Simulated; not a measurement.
# GaO2 (doublet): PBE, r2SCAN, PBE0, B3LYP, wB97M-V, B2PLYP, RPA-PBE over vertical spin and charge gaps, cc-pVTZ, part 2 of 3

Gaussian basis; cc-pVTZ, all electrons in the functionals, frozen cores in the correlation of double hybrids and RPA. The steps go on from the part before.

## Step 14: B3LYP, charge 0, doublet

The input, in.yaml:

```yaml
crystal:
  periodic: [false, false, false]
  atoms:
    - {symbol: Ga, position_ang: [0.000000, 0.000000, 1.669000]}
    - {symbol: O, position_ang: [0.000000, 0.000000, -0.188300]}
    - {symbol: O, position_ang: [0.000000, 0.000000, -1.480700]}
basis:
  gaussian: {orbitals: cc-pVTZ}
magnetization: {spin_polarized: true, initial_magnetization: 1}
hamiltonian: {xc: {name: B3LYP}}
```

Launch:

```sh
dft run in.yaml --threads 2 --pin off --events-out ev --progress --plain --max-ram 24576MiB --backend cuda --devices 0, --max-vram 18GiB
```

Output, shortened:

```text
Functional definition: B3LYP
  name "B3LYP"
  cite "Stephens, Devlin, Chabalowski & Frisch, J. Phys. Chem. 98, 11623 (1994) doi:10.1021/j100096a001"
  cite "Becke, Phys. Rev. A 38, 3098 (1988) doi:10.1103/PhysRevA.38.3098"
  cite "Lee, Yang & Parr, Phys. Rev. B 37, 785 (1988) doi:10.1103/PhysRevB.37.785"
  cite "Vosko, Wilk & Nusair, Can. J. Phys. 58, 1200 (1980) doi:10.1139/p80-159"
[...]
726 factors; their error is unknown
[...]
mean field -56472.75134674 eV, -2075.3353333870 hartree, gradient 2.2e-5 eV, S^2 0.755020; 0 other end points of the search recorded, 0 dependent functions left out
reference -56472.75152832 eV, -2075.3353400598 hartree; 24, 23 occupied and 79, 80 virtual orbitals, 726 factors
Total energy: -56472.75152832 eV, -2075.3353400598 hartree
```

It took 19 s on 1 × H100 (card shared with other runs) with 2 threads of AMD EPYC 7R13, shared host; peak host memory 0.79 GiB.

From the report: ⟨S²⟩ of the determinant 0.755 (pure doublet: 0.75).

## Step 15: B3LYP, charge 0, quartet

Changes to in.yaml since step 14:

```diff
@@ -8,3 +8,3 @@
   gaussian: {orbitals: cc-pVTZ}
-magnetization: {spin_polarized: true, initial_magnetization: 1}
+magnetization: {spin_polarized: true, initial_magnetization: 3}
 hamiltonian: {xc: {name: B3LYP}}
```

The command is unchanged.

Output, shortened:

```text
Functional definition: B3LYP
  name "B3LYP"
  cite "Stephens, Devlin, Chabalowski & Frisch, J. Phys. Chem. 98, 11623 (1994) doi:10.1021/j100096a001"
  cite "Becke, Phys. Rev. A 38, 3098 (1988) doi:10.1103/PhysRevA.38.3098"
  cite "Lee, Yang & Parr, Phys. Rev. B 37, 785 (1988) doi:10.1103/PhysRevB.37.785"
  cite "Vosko, Wilk & Nusair, Can. J. Phys. 58, 1200 (1980) doi:10.1139/p80-159"
[...]
726 factors; their error is unknown
[...]
mean field -56469.24192981 eV, -2075.2063646937 hartree, gradient 5.3e-6 eV, S^2 3.764072; 12 other end points of the search recorded, 0 dependent functions left out
reference -56469.24211937 eV, -2075.2063716598 hartree; 25, 22 occupied and 78, 81 virtual orbitals, 726 factors
Total energy: -56469.24211937 eV, -2075.2063716598 hartree
```

Run time: 13 s. Hardware: 1 × H100 (card shared with other runs) with 2 threads of AMD EPYC 7R13, shared host; peak host memory 0.78 GiB.

From the report: ⟨S²⟩ of the determinant 3.764 (pure quartet: 3.75).

From charge 0, doublet: +338.6 kJ/mol.

## Step 16: B3LYP, charge 1, singlet

Changes to in.yaml since step 15:

```diff
@@ -8,3 +8,4 @@
   gaussian: {orbitals: cc-pVTZ}
-magnetization: {spin_polarized: true, initial_magnetization: 3}
+total_charge: 1
+magnetization: {spin_polarized: true, initial_magnetization: 0}
 hamiltonian: {xc: {name: B3LYP}}
```

Launch:

```sh
dft run in.yaml --threads 1 --pin off --events-out ev --progress --plain --max-ram 4096MiB --backend cpu
```

Output, shortened:

```text
Functional definition: B3LYP
  name "B3LYP"
  cite "Stephens, Devlin, Chabalowski & Frisch, J. Phys. Chem. 98, 11623 (1994) doi:10.1021/j100096a001"
  cite "Becke, Phys. Rev. A 38, 3098 (1988) doi:10.1103/PhysRevA.38.3098"
  cite "Lee, Yang & Parr, Phys. Rev. B 37, 785 (1988) doi:10.1103/PhysRevB.37.785"
  cite "Vosko, Wilk & Nusair, Can. J. Phys. 58, 1200 (1980) doi:10.1139/p80-159"
[...]
726 factors; their error is unknown
[...]
mean field -56463.63655235 eV, -2075.0003708714 hartree, gradient 1.3e-5 eV, S^2 1.004675; 8 other end points of the search recorded, 0 dependent functions left out
reference -56463.63674819 eV, -2075.0003780684 hartree; 23, 23 occupied and 80, 80 virtual orbitals, 726 factors
Total energy: -56463.63674819 eV, -2075.0003780684 hartree
```

Wall time 25 s (1 thread of AMD EPYC 7R13, shared host); peak memory 0.31 GiB.

From the report: ⟨S²⟩ of the determinant 1.005 (pure singlet: 0.00). The determinant is far from a pure spin state, so its energy mixes those of several spin states (harmless only where they are near-degenerate, as at dissociation).

From charge 0, doublet: +879.4 kJ/mol.

## Step 17: B3LYP, charge 1, triplet

Changes to in.yaml since step 16:

```diff
@@ -9,3 +9,3 @@
 total_charge: 1
-magnetization: {spin_polarized: true, initial_magnetization: 0}
+magnetization: {spin_polarized: true, initial_magnetization: 2}
 hamiltonian: {xc: {name: B3LYP}}
```

Launch:

```sh
dft run in.yaml --threads 2 --pin off --events-out ev --progress --plain --max-ram 24576MiB --backend cuda --devices 0, --max-vram 18GiB
```

Output, shortened:

```text
Functional definition: B3LYP
  name "B3LYP"
  cite "Stephens, Devlin, Chabalowski & Frisch, J. Phys. Chem. 98, 11623 (1994) doi:10.1021/j100096a001"
  cite "Becke, Phys. Rev. A 38, 3098 (1988) doi:10.1103/PhysRevA.38.3098"
  cite "Lee, Yang & Parr, Phys. Rev. B 37, 785 (1988) doi:10.1103/PhysRevB.37.785"
  cite "Vosko, Wilk & Nusair, Can. J. Phys. 58, 1200 (1980) doi:10.1139/p80-159"
[...]
726 factors; their error is unknown
[...]
mean field -56464.08397394 eV, -2075.0168133116 hartree, gradient 2.8e-5 eV, S^2 2.009980; 2 other end points of the search recorded, 0 dependent functions left out
reference -56464.08416973 eV, -2075.0168205067 hartree; 24, 22 occupied and 79, 81 virtual orbitals, 726 factors
Total energy: -56464.08416973 eV, -2075.0168205067 hartree
```

Run time: 13 s. Hardware: 1 × H100 (card shared with other runs) with 2 threads of AMD EPYC 7R13, shared host; peak host memory 0.78 GiB.

From the report: ⟨S²⟩ of the determinant 2.010 (pure triplet: 2.00).

From charge 0, doublet: +836.3 kJ/mol.

## Step 18: wB97M-V, charge 0, doublet

Changes to in.yaml since step 17:

```diff
@@ -8,4 +8,4 @@
   gaussian: {orbitals: cc-pVTZ}
-total_charge: 1
-magnetization: {spin_polarized: true, initial_magnetization: 2}
-hamiltonian: {xc: {name: B3LYP}}
+magnetization: {spin_polarized: true, initial_magnetization: 1}
+hamiltonian: {xc: {name: wB97M-V}}
+output: {forces: true, orbitals: {seedname: orbitals}}
```

The command is unchanged.

Output:

```text
Functional definition: wB97M-V
  name "wB97M-V"
  cite "Mardirossian & Head-Gordon, J. Chem. Phys. 144, 214110 (2016) doi:10.1063/1.4952647"
  cite "Becke, J. Chem. Phys. 107, 8554 (1997) doi:10.1063/1.475007"
  cite "Vydrov & Van Voorhis, J. Chem. Phys. 133, 244103 (2010) doi:10.1063/1.3521275"
  # Of w^i u^j: cxij and so on, Table III.
  parameter omega = 0.3/bohr
  parameter cx = 0.15
  parameter cx01 = 1.007
  parameter cx10 = 0.259
  parameter css00 = 0.443
  parameter css04 = -1.437
  parameter css10 = -4.535
  parameter css20 = -3.390
  parameter css43 = 4.278
  parameter cos00 = 1.000
  parameter cos10 = 1.358
  parameter cos20 = 2.924
  parameter cos21 = -8.812
  parameter cos60 = -1.390
  parameter cos61 = 9.142
  parameter b = 6.0
  parameter c = 0.01
  gx(w, u) = 1 - cx + cx01*u + cx10*w
  gss(w, u) = css00 + css04*u^4 + css10*w + css20*w^2 + css43*w^4*u^3
  gos(w, u) = cos00 + cos10*w + (cos20 + cos21*u)*w^2 + (cos60 + cos61*u)*w^6
  exchange = spin_sum(e_x_unif_sr(omega)*gx(b97_w, b97_u_x)) + cx*exact_x_sr(omega) + exact_x_lr(omega)
  correlation = spin_sum(e_c_pw_mod_same_spin*gss(b97_w, b97_u_same))
      + integral(e_c_pw_mod_opposite_spin*gos(b97_w_opposite, b97_u_opposite)) + vv10(b, c)
the host takes the grids with the factors
714 factors; their error is unknown
136 factors; integrals over basis functions are off by at most 3.7e-5 eV
mean field evaluation 1: about -56465.0421 eV, gradient 2.3e1 eV
mean field evaluation 2: about -56465.1671 eV, gradient 2.5e1 eV
mean field evaluation 4: about -56467.3211 eV, gradient 1.8e0 eV
mean field evaluation 8: about -56467.3417 eV, gradient 1.3e-1 eV
mean field evaluation 16: about -56467.4538 eV, gradient 4.4e-4 eV
mean field -56467.45377745 eV, -2075.1406513063 hartree, gradient 7.6e-5 eV, S^2 0.754139; 0 other end points of the search recorded, 0 dependent functions left out
the calculation of the forces begins
reference -56467.45381270 eV, -2075.1406526018 hartree; 24, 23 occupied and 79, 80 virtual orbitals, 714 factors
Total energy: -56467.45381270 eV, -2075.1406526018 hartree
Atom 0 at     0.000000     0.000000     1.669000 Å, force    -0.000000    -0.000000    -0.061242 eV/Å
Atom 1 at     0.000000     0.000000    -0.188300 Å, force     0.000000    -0.000000     0.602632 eV/Å
Atom 2 at     0.000000     0.000000    -1.480700 Å, force    -0.000000     0.000000    -0.541390 eV/Å
Dipole moment:     0.000000     0.000000     0.714107 e Å
```

Wall time 12 s (1 × H100 (card shared with other runs) with 2 threads of AMD EPYC 7R13, shared host); peak host memory 0.95 GiB.

From the report: ⟨S²⟩ of the determinant 0.754 (pure doublet: 0.75).

## Step 19: wB97M-V, charge 0, quartet

Changes to in.yaml since step 18:

```diff
@@ -8,4 +8,4 @@
   gaussian: {orbitals: cc-pVTZ}
-magnetization: {spin_polarized: true, initial_magnetization: 1}
+magnetization: {spin_polarized: true, initial_magnetization: 3}
 hamiltonian: {xc: {name: wB97M-V}}
-output: {forces: true, orbitals: {seedname: orbitals}}
+output: {orbitals: {seedname: orbitals}}
```

The command is unchanged.

Output, shortened:

```text
Functional definition: wB97M-V
  name "wB97M-V"
  cite "Mardirossian & Head-Gordon, J. Chem. Phys. 144, 214110 (2016) doi:10.1063/1.4952647"
  cite "Becke, J. Chem. Phys. 107, 8554 (1997) doi:10.1063/1.475007"
  cite "Vydrov & Van Voorhis, J. Chem. Phys. 133, 244103 (2010) doi:10.1063/1.3521275"
  # Of w^i u^j: cxij and so on, Table III.
[...]
  gx(w, u) = 1 - cx + cx01*u + cx10*w
[...]
      + integral(e_c_pw_mod_opposite_spin*gos(b97_w_opposite, b97_u_opposite)) + vv10(b, c)
714 factors; their error is unknown
136 factors; integrals over basis functions are off by at most 3.7e-5 eV
[...]
mean field -56463.88496702 eV, -2075.0094999421 hartree, gradient 8.4e-6 eV, S^2 3.763140; 3 other end points of the search recorded, 0 dependent functions left out
reference -56463.88499784 eV, -2075.0095010746 hartree; 25, 22 occupied and 78, 81 virtual orbitals, 714 factors
Total energy: -56463.88499784 eV, -2075.0095010746 hartree
```

Run time: 9 s. Hardware: 1 × H100 (card shared with other runs) with 2 threads of AMD EPYC 7R13, shared host; peak host memory 0.84 GiB.

From the report: ⟨S²⟩ of the determinant 3.763 (pure quartet: 3.75).

From charge 0, doublet: +344.3 kJ/mol.

## Step 20: wB97M-V, charge 1, singlet

Changes to in.yaml since step 19:

```diff
@@ -8,4 +8,5 @@
   gaussian: {orbitals: cc-pVTZ}
-magnetization: {spin_polarized: true, initial_magnetization: 3}
+total_charge: 1
+magnetization: {spin_polarized: true, initial_magnetization: 0}
 hamiltonian: {xc: {name: wB97M-V}}
-output: {orbitals: {seedname: orbitals}}
+output: {forces: true, orbitals: {seedname: orbitals}}
```

Launch:

```sh
dft run in.yaml --threads 1 --pin off --events-out ev --progress --plain --max-ram 4096MiB --backend cpu
```

Output:

```text
Functional definition: wB97M-V
  name "wB97M-V"
  cite "Mardirossian & Head-Gordon, J. Chem. Phys. 144, 214110 (2016) doi:10.1063/1.4952647"
  cite "Becke, J. Chem. Phys. 107, 8554 (1997) doi:10.1063/1.475007"
  cite "Vydrov & Van Voorhis, J. Chem. Phys. 133, 244103 (2010) doi:10.1063/1.3521275"
  # Of w^i u^j: cxij and so on, Table III.
  parameter omega = 0.3/bohr
  parameter cx = 0.15
  parameter cx01 = 1.007
  parameter cx10 = 0.259
  parameter css00 = 0.443
  parameter css04 = -1.437
  parameter css10 = -4.535
  parameter css20 = -3.390
  parameter css43 = 4.278
  parameter cos00 = 1.000
  parameter cos10 = 1.358
  parameter cos20 = 2.924
  parameter cos21 = -8.812
  parameter cos60 = -1.390
  parameter cos61 = 9.142
  parameter b = 6.0
  parameter c = 0.01
  gx(w, u) = 1 - cx + cx01*u + cx10*w
  gss(w, u) = css00 + css04*u^4 + css10*w + css20*w^2 + css43*w^4*u^3
  gos(w, u) = cos00 + cos10*w + (cos20 + cos21*u)*w^2 + (cos60 + cos61*u)*w^6
  exchange = spin_sum(e_x_unif_sr(omega)*gx(b97_w, b97_u_x)) + cx*exact_x_sr(omega) + exact_x_lr(omega)
  correlation = spin_sum(e_c_pw_mod_same_spin*gss(b97_w, b97_u_same))
      + integral(e_c_pw_mod_opposite_spin*gos(b97_w_opposite, b97_u_opposite)) + vv10(b, c)
714 factors; their error is unknown
136 factors; integrals over basis functions are off by at most 3.7e-5 eV
mean field evaluation 1: about -56422.8753 eV, gradient 7.4e1 eV
mean field evaluation 2: about -56053.4274 eV, gradient 2.3e2 eV
mean field evaluation 4: about -56454.5255 eV, gradient 2.2e1 eV
mean field evaluation 8: about -56457.2259 eV, gradient 3.8e-1 eV
mean field evaluation 16: about -56457.3352 eV, gradient 7.1e-5 eV
mean field evaluation 32: about -56457.0495 eV, gradient 1.4e0 eV
mean field evaluation 64: about -56452.7816 eV, gradient 2.4e1 eV
mean field evaluation 96: about -56456.1935 eV, gradient 7.9e-2 eV
mean field -56458.31938582 eV, -2074.8049686055 hartree, gradient 7.9e-5 eV, S^2 1.003289; 9 other end points of the search recorded, 0 dependent functions left out
the calculation of the forces begins
reference -56458.31942167 eV, -2074.8049699232 hartree; 23, 23 occupied and 80, 80 virtual orbitals, 714 factors
Total energy: -56458.31942167 eV, -2074.8049699232 hartree
Atom 0 at     0.000000     0.000000     1.669000 Å, force    -0.000000    -0.000000     4.462950 eV/Å
Atom 1 at     0.000000     0.000000    -0.188300 Å, force     0.000000    -0.000000    -9.703716 eV/Å
Atom 2 at     0.000000     0.000000    -1.480700 Å, force    -0.000000    -0.000000     5.240766 eV/Å
Dipole moment:     0.000000    -0.000000    -0.122664 e Å
```

Run time: 67 s. Hardware: 1 thread of AMD EPYC 7R13, shared host; peak memory 0.44 GiB.

From the report: ⟨S²⟩ of the determinant 1.003 (pure singlet: 0.00). The determinant is far from a pure spin state, so its energy mixes those of several spin states (harmless only where they are near-degenerate, as at dissociation).

From charge 0, doublet: +881.3 kJ/mol.

## Step 21: wB97M-V, charge 1, triplet

Changes to in.yaml since step 20:

```diff
@@ -9,4 +9,4 @@
 total_charge: 1
-magnetization: {spin_polarized: true, initial_magnetization: 0}
+magnetization: {spin_polarized: true, initial_magnetization: 2}
 hamiltonian: {xc: {name: wB97M-V}}
-output: {forces: true, orbitals: {seedname: orbitals}}
+output: {orbitals: {seedname: orbitals}}
```

Launch:

```sh
dft run in.yaml --threads 2 --pin off --events-out ev --progress --plain --max-ram 24576MiB --backend cuda --devices 0, --max-vram 18GiB
```

Output, shortened:

```text
Functional definition: wB97M-V
  name "wB97M-V"
  cite "Mardirossian & Head-Gordon, J. Chem. Phys. 144, 214110 (2016) doi:10.1063/1.4952647"
  cite "Becke, J. Chem. Phys. 107, 8554 (1997) doi:10.1063/1.475007"
  cite "Vydrov & Van Voorhis, J. Chem. Phys. 133, 244103 (2010) doi:10.1063/1.3521275"
  # Of w^i u^j: cxij and so on, Table III.
[...]
  gx(w, u) = 1 - cx + cx01*u + cx10*w
[...]
      + integral(e_c_pw_mod_opposite_spin*gos(b97_w_opposite, b97_u_opposite)) + vv10(b, c)
714 factors; their error is unknown
136 factors; integrals over basis functions are off by at most 3.7e-5 eV
[...]
mean field -56458.87797896 eV, -2074.8254965249 hartree, gradient 2.5e-5 eV, S^2 2.008969; 2 other end points of the search recorded, 0 dependent functions left out
reference -56458.87801481 eV, -2074.8254978423 hartree; 24, 22 occupied and 79, 81 virtual orbitals, 714 factors
Total energy: -56458.87801481 eV, -2074.8254978423 hartree
```

It took 14 s on 1 × H100 (card shared with other runs) with 2 threads of AMD EPYC 7R13, shared host; peak host memory 0.84 GiB.

From the report: ⟨S²⟩ of the determinant 2.009 (pure triplet: 2.00).

From charge 0, doublet: +827.4 kJ/mol.

## Step 22: B2PLYP, charge 0, doublet

The input, in.yaml:

```yaml
crystal:
  periodic: [false, false, false]
  atoms:
    - {symbol: Ga, position_ang: [0.000000, 0.000000, 1.669000]}
    - {symbol: O, position_ang: [0.000000, 0.000000, -0.188300]}
    - {symbol: O, position_ang: [0.000000, 0.000000, -1.480700]}
basis:
  gaussian: {orbitals: cc-pVTZ}
magnetization: {spin_polarized: true, initial_magnetization: 1}
hamiltonian: {xc: {name: B2PLYP}}
correlation: {electrons: outside_noble_gas}
```

The command is unchanged.

Output, shortened:

```text
Functional definition: B2PLYP
  name "B2PLYP"
  cite "Grimme, J. Chem. Phys. 124, 034108 (2006) doi:10.1063/1.2148954"
  cite "Becke, Phys. Rev. A 38, 3098 (1988) doi:10.1103/PhysRevA.38.3098"
  cite "Lee, Yang & Parr, Phys. Rev. B 37, 785 (1988) doi:10.1103/PhysRevB.37.785"
[...]
663 factors; integrals over basis functions are off by at most 1.1e-3 eV
[...]
mean field -56453.04744693 eV, -2074.6112284247 hartree, gradient 8.0e-6 eV, S^2 0.757691; 1 other end points of the search recorded, 0 dependent functions left out
16 core orbitals not correlated, not the lowest: weight in the atoms' cores, before any rotation towards them, 0.847 or more for the frozen orbitals, at most 0.144 for the correlated occupied ones
reference -56453.04756208 eV, -2074.6112326565 hartree; 8, 7 occupied and 79, 80 virtual orbitals, 663 factors
second order -16.61994323 eV of doubles, -0.00000000 eV of singles
Total energy: -56457.53494675 eV, -2074.7761410015 hartree
```

Run time: 15 s. Hardware: 1 × H100 (card shared with other runs) with 2 threads of AMD EPYC 7R13, shared host; peak host memory 0.77 GiB.

From the report: ⟨S²⟩ of the determinant 0.758 (pure doublet: 0.75).

## Step 23: B2PLYP, charge 0, quartet

Changes to in.yaml since step 22:

```diff
@@ -8,3 +8,3 @@
   gaussian: {orbitals: cc-pVTZ}
-magnetization: {spin_polarized: true, initial_magnetization: 1}
+magnetization: {spin_polarized: true, initial_magnetization: 3}
 hamiltonian: {xc: {name: B2PLYP}}
```

The command is unchanged.

Output, shortened:

```text
Functional definition: B2PLYP
  name "B2PLYP"
  cite "Grimme, J. Chem. Phys. 124, 034108 (2006) doi:10.1063/1.2148954"
  cite "Becke, Phys. Rev. A 38, 3098 (1988) doi:10.1103/PhysRevA.38.3098"
  cite "Lee, Yang & Parr, Phys. Rev. B 37, 785 (1988) doi:10.1103/PhysRevB.37.785"
[...]
663 factors; integrals over basis functions are off by at most 1.1e-3 eV
[...]
mean field -56449.56415068 eV, -2074.4832196487 hartree, gradient 4.3e-6 eV, S^2 3.781914; 7 other end points of the search recorded, 0 dependent functions left out
16 core orbitals not correlated, not the lowest: weight in the atoms' cores, before any rotation towards them, 0.611 or more for the frozen orbitals, at most 0.397 for the correlated occupied ones
reference -56449.56426892 eV, -2074.4832239941 hartree; 9, 6 occupied and 78, 81 virtual orbitals, 663 factors
second order -17.02146507 eV of doubles, -0.00000000 eV of singles
Total energy: -56454.16006449 eV, -2074.6521163660 hartree
```

Wall time 13 s (1 × H100 (card shared with other runs) with 2 threads of AMD EPYC 7R13, shared host); peak host memory 0.76 GiB.

From the report: ⟨S²⟩ of the determinant 3.782 (pure quartet: 3.75).

From charge 0, doublet: +325.6 kJ/mol.

## Step 24: B2PLYP, charge 1, singlet

Changes to in.yaml since step 23:

```diff
@@ -8,3 +8,4 @@
   gaussian: {orbitals: cc-pVTZ}
-magnetization: {spin_polarized: true, initial_magnetization: 3}
+total_charge: 1
+magnetization: {spin_polarized: true, initial_magnetization: 0}
 hamiltonian: {xc: {name: B2PLYP}}
```

Launch:

```sh
dft run in.yaml --threads 1 --pin off --events-out ev --progress --plain --max-ram 4096MiB --backend cpu
```

Output, shortened:

```text
Functional definition: B2PLYP
  name "B2PLYP"
  cite "Grimme, J. Chem. Phys. 124, 034108 (2006) doi:10.1063/1.2148954"
  cite "Becke, Phys. Rev. A 38, 3098 (1988) doi:10.1103/PhysRevA.38.3098"
  cite "Lee, Yang & Parr, Phys. Rev. B 37, 785 (1988) doi:10.1103/PhysRevB.37.785"
[...]
661 factors; integrals over basis functions are off by at most 1.1e-3 eV
[...]
mean field -56444.09640388 eV, -2074.2822836601 hartree, gradient 1.8e-6 eV, S^2 1.011356; 13 other end points of the search recorded, 0 dependent functions left out
16 core orbitals not correlated, not the lowest: weight in the atoms' cores, before any rotation towards them, 0.560 or more for the frozen orbitals, at most 0.428 for the correlated occupied ones
reference -56444.09652698 eV, -2074.2822881838 hartree; 7, 7 occupied and 80, 80 virtual orbitals, 661 factors
second order -16.91787735 eV of doubles, -0.00000000 eV of singles
Total energy: -56448.66435386 eV, -2074.4501527255 hartree
```

Wall time 37 s (1 thread of AMD EPYC 7R13, shared host); peak memory 0.33 GiB.

From the report: ⟨S²⟩ of the determinant 1.011 (pure singlet: 0.00). The determinant is far from a pure spin state, so its energy mixes those of several spin states (harmless only where they are near-degenerate, as at dissociation).

From charge 0, doublet: +855.9 kJ/mol.

## Step 25: B2PLYP, charge 1, triplet

Changes to in.yaml since step 24:

```diff
@@ -9,3 +9,3 @@
 total_charge: 1
-magnetization: {spin_polarized: true, initial_magnetization: 0}
+magnetization: {spin_polarized: true, initial_magnetization: 2}
 hamiltonian: {xc: {name: B2PLYP}}
```

Launch:

```sh
dft run in.yaml --threads 2 --pin off --events-out ev --progress --plain --max-ram 24576MiB --backend cuda --devices 0, --max-vram 18GiB
```

Output, shortened:

```text
Functional definition: B2PLYP
  name "B2PLYP"
  cite "Grimme, J. Chem. Phys. 124, 034108 (2006) doi:10.1063/1.2148954"
  cite "Becke, Phys. Rev. A 38, 3098 (1988) doi:10.1103/PhysRevA.38.3098"
  cite "Lee, Yang & Parr, Phys. Rev. B 37, 785 (1988) doi:10.1103/PhysRevB.37.785"
[...]
661 factors; integrals over basis functions are off by at most 1.1e-3 eV
[...]
mean field -56444.67030023 eV, -2074.3033739617 hartree, gradient 6.6e-6 eV, S^2 2.021312; 2 other end points of the search recorded, 0 dependent functions left out
16 core orbitals not correlated, not the lowest: weight in the atoms' cores, before any rotation towards them, 0.777 or more for the frozen orbitals, at most 0.212 for the correlated occupied ones
reference -56444.67042331 eV, -2074.3033784847 hartree; 8, 6 occupied and 79, 81 virtual orbitals, 661 factors
second order -16.48255382 eV of doubles, -0.00000000 eV of singles
Total energy: -56449.12071284 eV, -2074.4669236084 hartree
```

Wall time 18 s (1 × H100 (card shared with other runs) with 2 threads of AMD EPYC 7R13, shared host); peak host memory 0.76 GiB.

From the report: ⟨S²⟩ of the determinant 2.021 (pure triplet: 2.00).

From charge 0, doublet: +811.9 kJ/mol.

[end of part 2 of 3]
